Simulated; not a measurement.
# The series with 54 electrons, Xe to Og⁶⁴⁺

Aim: how levels and radii change as the nucleus grows at a fixed number of electrons, all in [Xe].

Method: Dirac Kohn-Sham, PBE, spin-unpolarised, spherical densities, finite nucleus. Code: a radial shooting solver on a logarithmic mesh, Libxc functionals.

## (1) What is computed

- electrons: 54
- ions: Xe, Sm⁸⁺, Yb¹⁶⁺, Pt²⁴⁺, Rn³²⁺, Pu⁴⁰⁺, No⁴⁸⁺, Ds⁵⁶⁺, Og⁶⁴⁺
- configuration: [Xe]

The outer shells:

[Xe]
```
[Kr] core
4d [↑↓][↑↓][↑↓][↑↓][↑↓]
5s [↑↓]
5p [↑↓][↑↓][↑↓]
```

In the logs a row gives level, spin channel, occupation and eigenvalue; Etot, Ekin, Encl (electron-nucleus), Eh (Hartree) and Exc are energies, all in hartree; err is the last residual, it the number of iterations.

## (2) Xe

The run's settings:

```text
Z 54
configuration [Xe]
relativity Dirac
functional pbe,pbe
spin unpolarised
j_filling energy
nucleus finite rms 4.7859 fm
c 137.035999084
```

Output:

```text
1s1/2   1   2.0000       -1262.12606895
2s1/2   1   2.0000        -196.35725980
2p1/2   1   2.0000        -184.48325609
2p3/2   1   4.0000        -172.55343340
3s1/2   1   2.0000         -40.16379300
3p1/2   1   2.0000         -35.22759392
3p3/2   1   4.0000         -32.96170797
3d3/2   1   4.0000         -24.27541644
3d5/2   1   6.0000         -23.79656406
4s1/2   1   2.0000          -7.24794535
4p1/2   1   2.0000          -5.50050071
4p3/2   1   4.0000          -5.04876876
4d3/2   1   4.0000          -2.22299176
4d5/2   1   6.0000          -2.15005831
5s1/2   1   2.0000          -0.72445669
5p1/2   1   2.0000          -0.33390317
5p3/2   1   4.0000          -0.28865607
Etot -7450.005143118802
Ekin 7914.281701414417
Encl -18114.871901898223
Eh 2937.7964885770925
Exc -187.21143121208888
err 4.797845427242603e-09
it 13
```

Highest occupied level: 5p3/2 at -7.855 eV.

Radial moments (bohr):

```csv
level,occupation,energy (eV),<r>,outermost maximum (interpolated),90 % within,nodes
4s1/2,2,-197.23,0.7168,0.661,1.03,3
4p1/2,2,-149.68,0.7459,0.677,1.09,2
4p3/2,4,-137.38,0.7737,0.701,1.13,2
4d3/2,4,-60.491,0.8707,0.744,1.32,1
4d5/2,6,-58.506,0.8816,0.752,1.34,1
5s1/2,2,-19.713,1.863,1.63,2.72,4
5p1/2,2,-9.086,2.233,1.85,3.35,3
5p3/2,4,-7.855,2.353,1.94,3.55,3
```

Radial density 4πr²ρ:

| r (bohr) | 4πr²ρ (e/bohr) |
| --- | --- |
| 0.00107 | 2.393 |
| 0.00165 | 4.974 |
| 0.00255 | 9.992 |
| 0.00389 | 18.83 |
| 0.00600 | 33.21 |
| 0.00924 | 51.91 |
| 0.0142 | 67.92 |
| 0.0219 | 70.36 |
| 0.0335 | 62.63 |
| 0.0516 | 71.34 |
| 0.0795 | 90.92 |
| 0.122 | 73.44 |
| 0.189 | 70.14 |
| 0.288 | 68.26 |
| 0.444 | 27.37 |
| 0.684 | 29.87 |
| 1.05 | 14.29 |
| 1.62 | 5.915 |
| 2.50 | 3.089 |
| 3.82 | 0.5722 |
| 5.88 | 0.02842 |

## (3) Sm⁸⁺

The run's settings:

```text
Z 62
configuration [Xe] 6s0 4f0 5d0
relativity Dirac
functional pbe,pbe
spin unpolarised
j_filling energy
nucleus finite rms 5.0819 fm
c 137.035999084
```

Output:

```text
1s1/2   1   2.0000       -1719.20773198
2s1/2   1   2.0000        -285.81583572
2p1/2   1   2.0000        -271.19137199
2p3/2   1   4.0000        -249.05651754
3s1/2   1   2.0000         -67.53500843
3p1/2   1   2.0000         -61.24663179
3p3/2   1   4.0000         -56.76641569
3d3/2   1   4.0000         -45.85308270
3d5/2   1   6.0000         -44.88259239
4s1/2   1   2.0000         -18.03192026
4p1/2   1   2.0000         -15.59227909
4p3/2   1   4.0000         -14.54862750
4d3/2   1   4.0000         -10.50610464
4d5/2   1   6.0000         -10.31027081
5s1/2   1   2.0000          -5.94393058
5p1/2   1   2.0000          -5.12029777
5p3/2   1   4.0000          -4.89022500
6s1/2   1   0.0000          -2.79847112
4f5/2   1   0.0000          -5.51079172
4f7/2   1   0.0000          -5.47792349
5d3/2   1   0.0000          -3.61996451
5d5/2   1   0.0000          -3.58220962
Etot -10416.335483733645
Ekin 11296.857710908282
Encl -25212.88561374202
Eh 3729.8257271534744
Exc -230.13330805338265
err 2.4669881856413202e-09
it 14
```

Highest occupied level: 5p3/2 at -133.07 eV.

## (4) Yb¹⁶⁺

The run's settings:

```text
Z 70
configuration [Xe] 6s0 4f0 5d0
relativity Dirac
functional pbe,pbe
spin unpolarised
j_filling energy
nucleus finite rms 5.3108 fm
c 137.035999084
```

Output:

```text
1s1/2   1   2.0000       -2264.62055823
2s1/2   1   2.0000        -398.55438545
2p1/2   1   2.0000        -380.88918149
2p3/2   1   4.0000        -342.48576868
3s1/2   1   2.0000        -104.47162964
3p1/2   1   2.0000         -96.70363264
3p3/2   1   4.0000         -88.53633959
3d3/2   1   4.0000         -75.31005560
3d5/2   1   6.0000         -73.53467318
4s1/2   1   2.0000         -34.00808234
4p1/2   1   2.0000         -30.80726786
4p3/2   1   4.0000         -28.69080682
4d3/2   1   4.0000         -23.39590722
4d5/2   1   6.0000         -22.97432921
5s1/2   1   2.0000         -14.39389530
5p1/2   1   2.0000         -13.12749207
5p3/2   1   4.0000         -12.51936734
6s1/2   1   0.0000          -7.88339003
4f5/2   1   0.0000         -16.49804085
4f7/2   1   0.0000         -16.40251110
5d3/2   1   0.0000         -10.47843166
5d5/2   1   0.0000         -10.36202542
Etot -13967.638178890591
Ekin 15535.081077073155
Encl -33742.335820694236
Eh 4513.764325973594
Exc -274.14776124310373
err 6.745891286329853e-10
it 15
```

5p3/2 is the highest filled level (-340.67 eV).

## (5) Pt²⁴⁺

The run's settings:

```text
Z 78
configuration [Xe] 6s0 4f0 5d0
relativity Dirac
functional pbe,pbe
spin unpolarised
j_filling energy
nucleus finite rms 5.427 fm
c 137.035999084
```

Output:

```text
1s1/2   1   2.0000       -2907.71396094
2s1/2   1   2.0000        -537.13282412
2p1/2   1   2.0000        -516.08767244
2p3/2   1   4.0000        -452.68448974
3s1/2   1   2.0000        -151.43285704
3p1/2   1   2.0000        -142.04057368
3p3/2   1   4.0000        -128.01368523
3d3/2   1   4.0000        -112.38848090
3d5/2   1   6.0000        -109.37823559
4s1/2   1   2.0000         -55.12136987
4p1/2   1   2.0000         -51.09084591
4p3/2   1   4.0000         -47.17508834
4d3/2   1   4.0000         -40.59737272
4d5/2   1   6.0000         -39.80285928
5s1/2   1   2.0000         -25.95211557
5p1/2   1   2.0000         -24.21958979
5p3/2   1   4.0000         -22.93311495
6s1/2   1   0.0000         -15.08960510
4f5/2   1   0.0000         -31.73130503
4f7/2   1   0.0000         -31.52308669
5d3/2   1   0.0000         -20.13763639
5d5/2   1   0.0000         -19.87976177
Etot -18144.685447601827
Ekin 20811.12335504158
Encl -43946.7497619545
Eh 5311.050145561901
Exc -320.10918625080876
err 6.043991001276608e-09
it 14
```

5p3/2 is the highest filled level (-624.04 eV).

## (6) Rn³²⁺

The run's settings:

```text
Z 86
configuration [Xe] 6s0 4f0 5d0
relativity Dirac
functional pbe,pbe
spin unpolarised
j_filling energy
nucleus finite rms 5.6915 fm
c 137.035999084
```

Output:

```text
1s1/2   1   2.0000       -3661.27747204
2s1/2   1   2.0000        -705.43312252
2p1/2   1   2.0000        -680.65896011
2p3/2   1   4.0000        -579.76509982
3s1/2   1   2.0000        -209.45196442
3p1/2   1   2.0000        -198.27765671
3p3/2   1   4.0000        -175.22835216
3d3/2   1   4.0000        -157.11125883
3d5/2   1   6.0000        -152.29774479
4s1/2   1   2.0000         -81.69934300
4p1/2   1   2.0000         -76.76521116
4p3/2   1   4.0000         -69.97591380
4d3/2   1   4.0000         -62.08073702
4d5/2   1   6.0000         -60.71227956
5s1/2   1   2.0000         -40.74310329
5p1/2   1   2.0000         -38.51311537
5p3/2   1   4.0000         -36.09599576
6s1/2   1   0.0000         -24.45652175
4f5/2   1   0.0000         -51.07391038
4f7/2   1   0.0000         -50.68261846
5d3/2   1   0.0000         -32.54252456
5d5/2   1   0.0000         -32.05467482
Etot -23003.66688087192
Ekin 27395.290301101166
Encl -56162.16793510585
Eh 6132.008994452233
Exc -368.79824131946856
err 3.301626452383613e-09
it 14
```

Highest occupied level: 5p3/2 at -982.22 eV.

## (7) Pu⁴⁰⁺

The run's settings:

```text
Z 94
configuration [Xe] 6s0 4f0 5d0
relativity Dirac
functional pbe,pbe
spin unpolarised
j_filling energy
nucleus finite rms 5.8948 fm
c 137.035999084
```

Output:

```text
1s1/2   1   2.0000       -4543.17866367
2s1/2   1   2.0000        -909.04204468
2p1/2   1   2.0000        -880.24796978
2p3/2   1   4.0000        -723.91001470
3s1/2   1   2.0000        -280.08005718
3p1/2   1   2.0000        -266.96537239
3p3/2   1   4.0000        -230.29112650
3d3/2   1   4.0000        -209.57871778
3d5/2   1   6.0000        -202.23164437
4s1/2   1   2.0000        -114.28988260
4p1/2   1   2.0000        -108.37407694
4p3/2   1   4.0000         -97.13396479
4d3/2   1   4.0000         -87.88058792
4d5/2   1   6.0000         -85.67314877
5s1/2   1   2.0000         -59.00353857
5p1/2   1   2.0000         -56.23993148
5p3/2   1   4.0000         -52.02127854
6s1/2   1   0.0000         -36.09941158
4f5/2   1   0.0000         -74.47552224
4f7/2   1   0.0000         -73.80736405
5d3/2   1   0.0000         -47.69744393
5d5/2   1   0.0000         -46.86027735
Etot -28622.82661646438
Ekin 35707.42669702825
Encl -70895.26265312888
Eh 6986.258527320069
Exc -421.2491876838097
err 2.7510724476691875e-09
it 14
```

5p3/2 is the highest filled level (-1415.6 eV).

## (8) No⁴⁸⁺

The run's settings:

```text
Z 102
configuration [Xe] 6s0 4f0 5d0
relativity Dirac
functional pbe,pbe
spin unpolarised
j_filling energy
nucleus finite rms 5.8989 fm
c 137.035999084
```

Output:

```text
1s1/2   1   2.0000       -5579.22170388
2s1/2   1   2.0000       -1156.19304790
2p1/2   1   2.0000       -1123.34172079
2p3/2   1   4.0000        -885.32117566
3s1/2   1   2.0000        -365.59959465
3p1/2   1   2.0000        -350.42825744
3p3/2   1   4.0000        -293.35108318
3d3/2   1   4.0000        -269.92757941
3d5/2   1   6.0000        -259.12982690
4s1/2   1   2.0000        -153.70844958
4p1/2   1   2.0000        -146.74050760
4p3/2   1   4.0000        -128.71935329
4d3/2   1   4.0000        -118.06057543
4d5/2   1   6.0000        -114.67406942
5s1/2   1   2.0000         -81.09180659
5p1/2   1   2.0000         -77.75917949
5p3/2   1   4.0000         -70.74375666
6s1/2   1   0.0000         -50.20279124
4f5/2   1   0.0000        -101.91411728
4f7/2   1   0.0000        -100.84880584
5d3/2   1   0.0000         -65.63154781
5d5/2   1   0.0000         -64.28922239
Etot -35114.693304388406
Ekin 46436.068348683955
Encl -88957.24788842925
Eh 7885.507934726637
Exc -479.0216993697436
err 2.6037608335045983e-09
it 14
```

5p3/2 is the highest filled level (-1925.0 eV).

## (9) Ds⁵⁶⁺

The run's settings:

```text
Z 110
configuration [Xe] 6s0 4f0 5d0
relativity Dirac
functional pbe,pbe
spin unpolarised
j_filling energy
nucleus finite rms 6.0522 fm
c 137.035999084
```

Output:

```text
1s1/2   1   2.0000       -6804.96498544
2s1/2   1   2.0000       -1458.85034916
2p1/2   1   2.0000       -1423.34639232
2p3/2   1   4.0000       -1064.19698085
3s1/2   1   2.0000        -469.29299545
3p1/2   1   2.0000        -452.26985804
3p3/2   1   4.0000        -364.57975697
3d3/2   1   4.0000        -338.31581493
3d5/2   1   6.0000        -322.93713894
4s1/2   1   2.0000        -201.12026952
4p1/2   1   2.0000        -193.12435296
4p3/2   1   4.0000        -164.81969647
4d3/2   1   4.0000        -152.70185261
4d5/2   1   6.0000        -147.70930815
5s1/2   1   2.0000        -107.51950313
5p1/2   1   2.0000        -103.61789354
5p3/2   1   4.0000         -92.31100617
6s1/2   1   0.0000         -67.03271777
4f5/2   1   0.0000        -133.37816469
4f7/2   1   0.0000        -131.76599394
5d3/2   1   0.0000         -86.38828620
5d5/2   1   0.0000         -84.34226573
Etot -42639.69509545638
Ekin 60696.828909861055
Encl -111637.60630811268
Eh 8845.611686574046
Exc -544.5293837788013
err 2.2320485202001248e-09
it 14
```

The top filled level is 5p3/2, -2511.9 eV.

## (10) Og⁶⁴⁺

The run's settings:

```text
Z 118
configuration [Xe] 6s0 4f0 5d0
relativity Dirac
functional pbe,pbe
spin unpolarised
j_filling energy
nucleus finite rms 6.1352 fm
c 137.035999084
```

Output:

```text
1s1/2   1   2.0000       -8276.05747221
2s1/2   1   2.0000       -1835.90455510
2p1/2   1   2.0000       -1803.14366526
2p3/2   1   4.0000       -1260.66286013
3s1/2   1   2.0000        -596.21587246
3p1/2   1   2.0000        -578.45159110
3p3/2   1   4.0000        -444.14465521
3d3/2   1   4.0000        -414.89741017
3d5/2   1   6.0000        -393.56900799
4s1/2   1   2.0000        -258.28236569
4p1/2   1   2.0000        -249.56051794
4p3/2   1   4.0000        -205.52808802
4d3/2   1   4.0000        -191.89163158
4d5/2   1   6.0000        -184.76725918
5s1/2   1   2.0000        -139.04663166
5p1/2   1   2.0000        -134.68515475
5p3/2   1   4.0000        -116.77687150
6s1/2   1   0.0000         -86.98164135
4f5/2   1   0.0000        -168.85378901
4f7/2   1   0.0000        -166.51321252
5d3/2   1   0.0000        -110.01862393
5d5/2   1   0.0000        -107.02119454
Etot -51451.22924287372
Ekin 80529.13828298103
Encl -141249.53693071907
Eh 9891.216476501882
Exc -622.0470716375639
err 2.0821379226052315e-08
it 13
```

The top filled level is 5p3/2, -3177.7 eV.

## (11) Summary of results

```csv
ion,E (hartree),ε(4d3/2) (eV),ε(4d5/2) (eV),ε(5s1/2) (eV),ε(5p1/2) (eV),ε(5p3/2) (eV),<r>(5p3/2) (bohr)
Xe,-7450.00514,-60.491,-58.506,-19.713,-9.086,-7.855,2.353
Sm⁸⁺,-10416.3355,-285.89,-280.56,-161.74,-139.33,-133.07,1.342
Yb¹⁶⁺,-13967.6382,-636.64,-625.16,-391.68,-357.22,-340.67,0.9949
Pt²⁴⁺,-18144.6854,-1104.7,-1083.1,-706.19,-659.05,-624.04,0.7989
Rn³²⁺,-23003.6669,-1689.3,-1652.1,-1108.7,-1048.0,-982.22,0.6695
Pu⁴⁰⁺,-28622.8266,-2391.4,-2331.3,-1605.6,-1530.4,-1415.6,0.5765
No⁴⁸⁺,-35114.6933,-3212.6,-3120.4,-2206.6,-2115.9,-1925.0,0.5060
Ds⁵⁶⁺,-42639.6951,-4155.2,-4019.4,-2925.8,-2819.6,-2511.9,0.4505
Og⁶⁴⁺,-51451.2292,-5221.6,-5027.8,-3783.7,-3665.0,-3177.7,0.4055
```

**Reading.** From Xe to Og⁶⁴⁺ the 5p3/2 level deepens by a factor 405 and shrinks by a factor 5.80. The order of these tabulated levels, which need not hold every outer shell, does not change along the series. The configuration is held, so it need not be the ground state of every ion.

Run times: 9 timed runs behind this took 0.16 to 0.18 s of wall time each (median 0.17 s), on one thread (processor not recorded).
